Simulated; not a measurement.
# BaNi2P4: a trial structure relaxed

Aim: relax BaNi2P4 from this start, structure listed in a database for this formula (Immm, No. 71), and see where it ends.

Program: an electronic-structure code. Level of theory: DFT PBE, scalar-relativistic, plane waves, PAW. These are calculated values, not measurements.

**1. Starting point**

The structure is orthorhombic, space group Immm (No. 71). The conventional cell has a = 5.836 Å, b = 6.394 Å, c = 6.610 Å, α = 90.00°, β = 90.00°, γ = 90.00°. Ba (site symmetry mmm) has 16 P at 3.32 to 3.67 Å and 8 Ni at 3.47 to 3.66 Å in its first shell of neighbours. Ni (site symmetry 2mm) is surrounded by 4 P at 2.19 to 2.24 Å. Around P (site symmetry m2m) lie 2 Ni at 2.24 Å and 2 P at 2.25 Å and 2 Ba at 3.33 Å. 

As a file:

```xyz
7
Lattice="-2.9179 3.1969 3.3050 2.9179 -3.1969 3.3050 2.9179 3.1969 -3.3050" Properties=species:S:1:pos:R:3 pbc="T T T"
Ba    0.0000    0.0000    0.0000
Ni    1.3433    3.1969    0.0000
Ni    1.5746    0.0000    3.3050
P     0.0000    1.5934    3.3050
P     2.9179    1.6035    0.0000
P     2.9179    0.0000    1.5775
P     0.0000    3.1969    1.7274
```

**2. Quick check of gap, pressure and forces**

input.yaml reads:

```yaml
crystal:
  lattice:
    - [-2.9178529451, 3.1968683043, 3.304955063]
    - [2.9178529451, -3.1968683043, 3.304955063]
    - [2.9178529451, 3.1968683043, -3.304955063]
  atoms:
    - { symbol: Ba, position: [0.0, 0.0, 0.0] }
    - { symbol: Ni, position: [0.5, 0.23018284, 0.73018284], spin: 2.0 }
    - { symbol: Ni, position: [0.5, 0.76981716, 0.26981716], spin: 2.0 }
    - { symbol: P, position: [0.74920978, 0.5, 0.24920978] }
    - { symbol: P, position: [0.25079022, 0.5, 0.75079022] }
    - { symbol: P, position: [0.23866117, 0.73866117, 0.5] }
    - { symbol: P, position: [0.76133883, 0.26133883, 0.5] }
basis:
  ecutwfc: 420
kpoints:
  mp_grid: { grid: [4, 4, 4] }
hamiltonian:
  xc: pbe
scf:
  occupations: { method: gaussian, width: 0.1 }
  lower_state_search: "off"
output:
  forces: true
  stress: true
  eigenvalues: true
  populations: true
magnetization:
  spin_polarized: true
```

Launch:

```
dft run input.yaml --threads 1 --pin off --max-ram 2560MiB --backend cpu --events-out ev --progress --plain --runs-dir out
```

The program printed, shortened:

```text
[...]
SCF converged after 14 iterations
Magnetization: -0.0000 μB (33.0000 up, 33.0000 down)
Absolute magnetization: 0.0000 μB (∫|ρ↑−ρ↓|, with the PAW one-centre terms)
Spin contamination: 0.0000 ħ² per cell (⟨S²⟩ above its minimum at these occupations)
[...]
Free energy (F): -20656.583461 eV
[...]
E sigma→0 (E₀):  -20656.579033 eV
Entropy (-TS):   -0.008856 eV (-1.265 meV/atom)
Fermi energy:    11.312294 eV
[...]
--- Forces (eV/Å), atoms counted from 1 ---
  atom   1  Ba     0.00000000     0.00000000    -0.00000000
  atom   2  Ni     0.09167352     0.00000000     0.00000000
  atom   3  Ni    -0.09167352    -0.00000000     0.00000000
  atom   4  P      0.00000000    -0.07361719     0.00000000
  atom   5  P     -0.00000000     0.07361719     0.00000000
  atom   6  P     -0.00000000    -0.00000000    -0.08331754
  atom   7  P      0.00000000     0.00000000     0.08331754
[...]
--- Stress (GPa, compression-positive) ---
        1.286101      -0.000000      -0.000000
       -0.000000       1.549813       0.000000
       -0.000000       0.000000       1.407100
  P = ⅓ Tr σ = 1.4143 GPa (14.143 kbar)
--- Band table (eV; the first three rows and the last of 36) ---
[...]
--- Löwdin populations: 7 sites ---
  site symbol       q [e]    m [muB]
     0     Ba      8.3744     0.0000
     1     Ni     17.5778    -0.0000
     2     Ni     17.5778    -0.0000
     3      P      5.3117     0.0000
     4      P      5.3117     0.0000
     5      P      5.3096    -0.0000
     6      P      5.3096    -0.0000
  spilling = 0.018598 (of n_electrons = 66.000000)
```

Wall time 26 s (1 thread of Arm Neoverse V1, shared host); peak memory 0.49 GiB.

Per atom:

```tsv
atom	Löwdin electrons
Ba1	8.37
Ni2	17.58
Ni3	17.58
P4	5.31
P5	5.31
P6	5.31
P7	5.31
```

The Löwdin counts miss 1.23 of the 66 electrons, which the atomic orbitals do not span, so they are no charges.

The probe gives pressure 1.4 GPa, largest force 0.09 eV/Å, gap on this mesh none (metal). The gap decides the next run's mesh: 10×10×10 points.

(Part 1 of 3 ends here.)
